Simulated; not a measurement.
# Ionisation of N: one atom, several choices of relativity

How much does the choice of relativity matter for taking an electron from N? Both N ([He] 2s2 2p3) and N⁺ ([He] 2s2 2p2) are run for each choice.

Program: a radial shooting solver on a logarithmic mesh, Libxc functionals. Level of theory: Kohn-Sham, PBEsol, spin-unpolarised, spherical densities. These are calculated values, not measurements, unless marked.

**Experimental background.**

From NIST Atomic Spectra Database: ionisation energy of N 14.5341 eV.

How close the calculation comes is told below.

## (1) What is computed

- element: nitrogen (Z = 7)
- charge: 0
- electrons: 7
- configuration: [He] 2s2 2p3
- ion: N⁺, [He] 2s2 2p2
- choices: non-relativistic; scalar-relativistic; Dirac, 2j+1 shares; Dirac, low j first; scalar-relativistic, finite nucleus; Dirac, 2j+1 shares, finite nucleus; Dirac, c × 3; Dirac, c × 100; Dirac, c × 1.25

In the logs a row gives level, spin channel, occupation and eigenvalue; Etot, Ekin, Encl (electron-nucleus), Eh (Hartree) and Exc are energies, all in hartree; err is the last residual, it the number of iterations.

## (2) non-relativistic: N

Input:

```text
Z 7
configuration [He] 2s2 2p3
relativity non-relativistic
functional pbe_sol,pbe_sol
spin unpolarised
nucleus point
```

Command:

```bash
$ python run_ks.py task.json out
```

The same process makes all the runs of this session.

The log of the run:

```text
1s      1   2.0000         -14.06936192
2s      1   2.0000          -0.67732059
2p      1   3.0000          -0.25875356
Etot -54.20996840601748
Ekin 54.01398022661404
Encl -127.70816752174218
Eh 25.82215898958173
Exc -6.337940100471063
err 7.70633596586368e-10
it 13
```

Run time: 0.03 s. Hardware: 1 thread of Arm Neoverse V2, shared host; peak memory 0.24 GiB.

Highest occupied level: 2p at -7.041 eV.

From the orbitals of this run (lengths in bohr):

```csv
level,occupation,energy (eV),<r>,outermost maximum (interpolated),90 % within,nodes
1s,2,-382.85,0.2304,0.149,0.413,0
2s,2,-18.431,1.324,1.02,2.13,1
2p,3,-7.041,1.484,0.975,2.59,0
```

Radial density 4πr²ρ:

```csv
r (bohr),4πr²ρ (e/bohr)
0.00793,0.1456
0.0109,0.2647
0.0150,0.4739
0.0207,0.8301
0.0285,1.412
0.0390,2.277
0.0537,3.521
0.0739,5.046
0.102,6.525
0.140,7.340
0.191,6.892
0.264,5.144
0.363,3.135
0.500,2.275
0.689,2.791
0.941,3.405
1.30,3.003
1.78,1.779
2.46,0.6910
3.38,0.1716
4.62,0.02746
```

## (3) non-relativistic: N⁺

Input:

```text
Z 7
configuration [He] 2s2 2p2
relativity non-relativistic
functional pbe_sol,pbe_sol
spin unpolarised
nucleus point
```

The log of the run:

```text
1s      1   2.0000         -14.69144861
2s      1   2.0000          -1.18616355
2p      1   2.0000          -0.75716262
Etot -53.71287700047655
Ekin 53.54420304240108
Encl -123.50286029182435
Eh 22.206665043422614
Exc -5.960884794475904
err 6.200839116811351e-10
it 13
```

Wall time 0.03 s (1 thread of Arm Neoverse V2, shared host); peak memory 0.24 GiB.

non-relativistic gives an ionisation energy of 13.527 eV.

## (4) scalar-relativistic: N

Input:

```text
Z 7
configuration [He] 2s2 2p3
relativity scalar-relativistic
functional pbe_sol,pbe_sol
spin unpolarised
nucleus point
c 137.035999084
```

The log of the run:

```text
1s      1   2.0000         -14.07826301
2s      1   2.0000          -0.67823750
2p      1   3.0000          -0.25857612
Etot -54.24171842514313
Ekin 54.10468907661514
Encl -127.84003697393281
Eh 25.83605337006906
Exc -6.34242389789452
err 4.838758601894218e-10
it 14
```

It took 0.04 s on 1 thread of Arm Neoverse V2, shared host; peak memory 0.24 GiB.

Highest occupied level: 2p at -7.036 eV.

## (5) scalar-relativistic: N⁺

Input:

```text
Z 7
configuration [He] 2s2 2p2
relativity scalar-relativistic
functional pbe_sol,pbe_sol
spin unpolarised
nucleus point
c 137.035999084
```

The log of the run:

```text
1s      1   2.0000         -14.70031409
2s      1   2.0000          -1.18720208
2p      1   2.0000          -0.75697430
Etot -53.744835267003154
Ekin 53.635361531009124
Encl -123.63523006667248
Eh 22.22045800559168
Exc -5.9654247369314835
err 6.246705554153621e-10
it 13
```

Run time: 0.03 s. Hardware: 1 thread of Arm Neoverse V2, shared host; peak memory 0.24 GiB.

scalar-relativistic gives an ionisation energy of 13.521 eV.

## (6) Dirac, 2j+1 shares: N

Input:

```text
Z 7
configuration [He] 2s2 2p3
relativity Dirac
functional pbe_sol,pbe_sol
spin unpolarised
j_filling average
nucleus point
c 137.035999084
```

The log of the run:

```text
1s1/2   1   2.0000         -14.07795873
2s1/2   1   2.0000          -0.67822259
2p1/2   1   1.0000          -0.25903022
2p3/2   1   2.0000          -0.25833121
Etot -54.241719856559456
Ekin 54.10933671800446
Encl -127.84519923461201
Eh 25.836797344176418
Exc -6.342654684128323
err 5.080265508995794e-10
it 14
```

Run time: 0.04 s. Hardware: 1 thread of Arm Neoverse V2, shared host; peak memory 0.24 GiB.

Highest occupied level: 2p3/2 at -7.030 eV.

## (7) Dirac, 2j+1 shares: N⁺

Settings, as their differences from step 6:

```diff
@@ -1,3 +1,3 @@
 Z 7
-configuration [He] 2s2 2p3
+configuration [He] 2s2 2p2
 relativity Dirac
```

The log of the run:

```text
1s1/2   1   2.0000         -14.69999065
2s1/2   1   2.0000          -1.18717861
2p1/2   1   0.6667          -0.75753709
2p3/2   1   1.3333          -0.75665964
Etot -53.74483635171828
Ekin 53.64017920323299
Encl -123.64061410630256
Eh 22.22127095974713
Exc -5.965672408395836
err 6.234780016420515e-10
it 13
```

Wall time 0.04 s (1 thread of Arm Neoverse V2, shared host); peak memory 0.24 GiB.

Δ-SCF with Dirac, 2j+1 shares: 13.521 eV.

## (8) Dirac, low j first: N

Input:

```text
Z 7
configuration [He] 2s2 2p3
relativity Dirac
functional pbe_sol,pbe_sol
spin unpolarised
j_filling energy
nucleus point
c 137.035999084
```

The log of the run:

```text
1s1/2   1   2.0000         -14.07736078
2s1/2   1   2.0000          -0.67804954
2p1/2   1   2.0000          -0.25886548
2p3/2   1   1.0000          -0.25816673
Etot -54.242418743066054
Ekin 54.11142620374946
Encl -127.84981590695766
Eh 25.83893576967072
Exc -6.342964809528574
err 5.813148039320793e-10
it 14
```

Wall time 0.04 s (1 thread of Arm Neoverse V2, shared host); peak memory 0.24 GiB.

The top filled level is 2p3/2, -7.025 eV.

## (9) Dirac, low j first: N⁺

Settings, as their differences from step 8:

```diff
@@ -1,3 +1,3 @@
 Z 7
-configuration [He] 2s2 2p3
+configuration [He] 2s2 2p2
 relativity Dirac
```

The log of the run:

```text
1s1/2   1   2.0000         -14.69907959
2s1/2   1   2.0000          -1.18692894
2p1/2   1   2.0000          -0.75727926
2p3/2   1   0.0000          -0.75640214
Etot -53.74600606529755
Ekin 53.643679408655665
Encl -123.64781086478635
Eh 22.224261486727524
Exc -5.966136095894381
err 6.229164475498033e-10
it 13
```

Run time: 0.04 s. Hardware: 1 thread of Arm Neoverse V2, shared host; peak memory 0.24 GiB.

Δ-SCF with Dirac, low j first: 13.508 eV.

## (10) scalar-relativistic, finite nucleus: N

Input:

```text
Z 7
configuration [He] 2s2 2p3
relativity scalar-relativistic
functional pbe_sol,pbe_sol
spin unpolarised
nucleus finite rms 2.5582 fm
c 137.035999084
```

The log of the run:

```text
1s      1   2.0000         -14.07826024
2s      1   2.0000          -0.67823737
2p      1   3.0000          -0.25857615
Etot -54.24171122304222
Ekin 54.10466729114129
Encl -127.84000700450748
Eh 25.836051695442528
Exc -6.342423205118566
err 4.840152786970565e-10
it 14
```

It took 0.03 s on 1 thread of Arm Neoverse V2, shared host; peak memory 0.24 GiB.

2p is the highest filled level (-7.036 eV).

## (11) scalar-relativistic, finite nucleus: N⁺

Settings, as their differences from step 10:

```diff
@@ -1,3 +1,3 @@
 Z 7
-configuration [He] 2s2 2p3
+configuration [He] 2s2 2p2
 relativity scalar-relativistic
```

The log of the run:

```text
1s      1   2.0000         -14.70031135
2s      1   2.0000          -1.18720194
2p      1   2.0000          -0.75697436
Etot -53.74482802159958
Ekin 53.63533961581447
Encl -123.63519983773648
Eh 22.22045622398075
Exc -5.965424023658322
err 6.256056728922421e-10
it 13
```

It took 0.03 s on 1 thread of Arm Neoverse V2, shared host; peak memory 0.24 GiB.

scalar-relativistic, finite nucleus gives an ionisation energy of 13.521 eV.

## (12) Dirac, 2j+1 shares, finite nucleus: N

Input:

```text
Z 7
configuration [He] 2s2 2p3
relativity Dirac
functional pbe_sol,pbe_sol
spin unpolarised
j_filling average
nucleus finite rms 2.5582 fm
c 137.035999084
```

The log of the run:

```text
1s1/2   1   2.0000         -14.07795596
2s1/2   1   2.0000          -0.67822245
2p1/2   1   1.0000          -0.25903026
2p3/2   1   2.0000          -0.25833124
Etot -54.241712654430344
Ekin 54.10931479795586
Encl -127.84516913035753
Eh 25.836795668280693
Exc -6.342653990309366
err 5.088301664371849e-10
it 14
```

Run time: 0.04 s. Hardware: 1 thread of Arm Neoverse V2, shared host; peak memory 0.24 GiB.

2p3/2 is the highest filled level (-7.030 eV).

## (13) Dirac, 2j+1 shares, finite nucleus: N⁺

Settings, as their differences from step 12:

```diff
@@ -1,3 +1,3 @@
 Z 7
-configuration [He] 2s2 2p3
+configuration [He] 2s2 2p2
 relativity Dirac
```

The log of the run:

```text
1s1/2   1   2.0000         -14.69998791
2s1/2   1   2.0000          -1.18717847
2p1/2   1   0.6667          -0.75753715
2p3/2   1   1.3333          -0.75665970
Etot -53.744829106291384
Ekin 53.640157152569955
Encl -123.6405837416462
Eh 22.221269176854037
Exc -5.965671694069179
err 6.271563200217337e-10
it 13
```

Run time: 0.03 s. Hardware: 1 thread of Arm Neoverse V2, shared host; peak memory 0.24 GiB.

Dirac, 2j+1 shares, finite nucleus gives an ionisation energy of 13.521 eV.

## (14) Dirac, c × 3: N

Input:

```text
Z 7
configuration [He] 2s2 2p3
relativity Dirac
functional pbe_sol,pbe_sol
spin unpolarised
j_filling average
nucleus point
c 411.108
```

The log of the run:

```text
1s1/2   1   2.0000         -14.07031612
2s1/2   1   2.0000          -0.67742065
2p1/2   1   1.0000          -0.25878424
2p3/2   1   2.0000          -0.25870663
Etot -54.213492294519014
Ekin 54.02455511407476
Encl -127.7233678361342
Eh 25.82378359856724
Exc -6.33846317102681
err 1.2812102936054355e-09
it 13
```

It took 0.04 s on 1 thread of Arm Neoverse V2, shared host; peak memory 0.24 GiB.

The top filled level is 2p3/2, -7.040 eV.

## (15) Dirac, c × 3: N⁺

Settings, as their differences from step 14:

```diff
@@ -1,3 +1,3 @@
 Z 7
-configuration [He] 2s2 2p3
+configuration [He] 2s2 2p2
 relativity Dirac
```

The log of the run:

```text
1s1/2   1   2.0000         -14.69239674
2s1/2   1   2.0000          -1.18627619
2p1/2   1   0.6667          -0.75720419
2p3/2   1   1.3333          -0.75710677
Etot -53.716423990343074
Ekin 53.554846787616555
Encl -123.51814075919425
Eh 22.208285939494644
Exc -5.961415958260018
err 6.204118471256324e-10
it 13
```

It took 0.04 s on 1 thread of Arm Neoverse V2, shared host; peak memory 0.24 GiB.

Δ-SCF with Dirac, c × 3: 13.526 eV.

## (16) Dirac, c × 100: N

Input:

```text
Z 7
configuration [He] 2s2 2p3
relativity Dirac
functional pbe_sol,pbe_sol
spin unpolarised
j_filling average
nucleus point
c 13703.59991
```

The log of the run:

```text
1s1/2   1   2.0000         -14.06936278
2s1/2   1   2.0000          -0.67732068
2p1/2   1   1.0000          -0.25875358
2p3/2   1   2.0000          -0.25875351
Etot -54.209971577062845
Ekin 54.01398974175571
Encl -127.70818119919045
Eh 25.822160451520354
Exc -6.337940571148458
err 7.709729866324437e-10
it 13
```

Wall time 0.04 s (1 thread of Arm Neoverse V2, shared host); peak memory 0.24 GiB.

The top filled level is 2p3/2, -7.041 eV.

## (17) Dirac, c × 100: N⁺

Settings, as their differences from step 16:

```diff
@@ -1,3 +1,3 @@
 Z 7
-configuration [He] 2s2 2p3
+configuration [He] 2s2 2p2
 relativity Dirac
```

The log of the run:

```text
1s1/2   1   2.0000         -14.69144947
2s1/2   1   2.0000          -1.18616365
2p1/2   1   0.6667          -0.75716266
2p3/2   1   1.3333          -0.75716257
Etot -53.712880192313186
Ekin 53.54421261951563
Encl -123.5028740414019
Eh 22.206666502007963
Exc -5.960885272434886
err 6.200645564648905e-10
it 13
```

Run time: 0.04 s. Hardware: 1 thread of Arm Neoverse V2, shared host; peak memory 0.24 GiB.

Δ-SCF with Dirac, c × 100: 13.527 eV.

## (18) Dirac, c × 1.25: N

Input:

```text
Z 7
configuration [He] 2s2 2p3
relativity Dirac
functional pbe_sol,pbe_sol
spin unpolarised
j_filling average
nucleus point
c 171.295
```

The log of the run:

```text
1s1/2   1   2.0000         -14.07486154
2s1/2   1   2.0000          -0.67789749
2p1/2   1   1.0000          -0.25893050
2p3/2   1   2.0000          -0.25848327
Etot -54.230279877266156
Ekin 54.07496103815777
Encl -127.7958084383243
Eh 25.831523153719832
Exc -6.340955630819449
err 4.361463311651094e-10
it 14
```

It took 0.04 s on 1 thread of Arm Neoverse V2, shared host; peak memory 0.24 GiB.

2p3/2 is the highest filled level (-7.034 eV).

## (19) Dirac, c × 1.25: N⁺

Settings, as their differences from step 18:

```diff
@@ -1,3 +1,3 @@
 Z 7
-configuration [He] 2s2 2p3
+configuration [He] 2s2 2p2
 relativity Dirac
```

The log of the run:

```text
1s1/2   1   2.0000         -14.69691320
2s1/2   1   2.0000          -1.18681284
2p1/2   1   0.6667          -0.75740219
2p3/2   1   1.3333          -0.75684079
Etot -53.73332153120316
Ekin 53.605580462371215
Encl -123.59096317834747
Eh 22.216008200439006
Exc -5.963947015665923
err 6.222705986158855e-10
it 13
```

It took 0.04 s on 1 thread of Arm Neoverse V2, shared host; peak memory 0.24 GiB.

Dirac, c × 1.25 gives an ionisation energy of 13.523 eV.

## (20) What came out

```csv
relativity,E(N) (hartree),Δ-SCF (eV),−ε(HOMO) (eV),<r> HOMO (bohr),error (eV),"time, both runs"
non-relativistic,-54.20997,13.527,7.041,1.484,-1.01,0.06 s
scalar-relativistic,-54.24172,13.521,7.036,1.484,-1.01,0.07 s
"Dirac, 2j+1 shares",-54.24172,13.521,7.030,1.484,-1.01,0.08 s
"Dirac, low j first",-54.24242,13.508,7.025,1.484,-1.03,0.08 s
"scalar-relativistic, finite nucleus",-54.24171,13.521,7.036,1.484,-1.01,0.06 s
"Dirac, 2j+1 shares, finite nucleus",-54.24171,13.521,7.030,1.484,-1.01,0.07 s
"Dirac, c × 3",-54.21349,13.526,7.040,1.484,-1.01,0.08 s
"Dirac, c × 100",-54.20997,13.527,7.041,1.484,-1.01,0.08 s
"Dirac, c × 1.25",-54.23028,13.523,7.034,1.484,-1.01,0.08 s
```

In words: The NIST Atomic Spectra Database lists 14.534 eV (measured). The smallest miss is that of non-relativistic (-1.01 eV), the largest that of Dirac, low j first (-1.03 eV). A non-relativistic run comes nearest only by cancelling errors. Runs with a scaled speed of light are not ranked. The ionisation energies span 0.02 eV, the total energies of N 0.883 eV (scaled speeds of light included): most of the change in the total cancels in the difference. From the non-relativistic level to Dirac, 2j+1 shares, finite nucleus the 1s level goes from -382.85 to -383.08 eV and the ionisation energy moves by -0.01 eV. Levels marked c × scale the speed of light and are no model of nature. Spin polarisation and multiplet splitting of open shells are left out at every level.
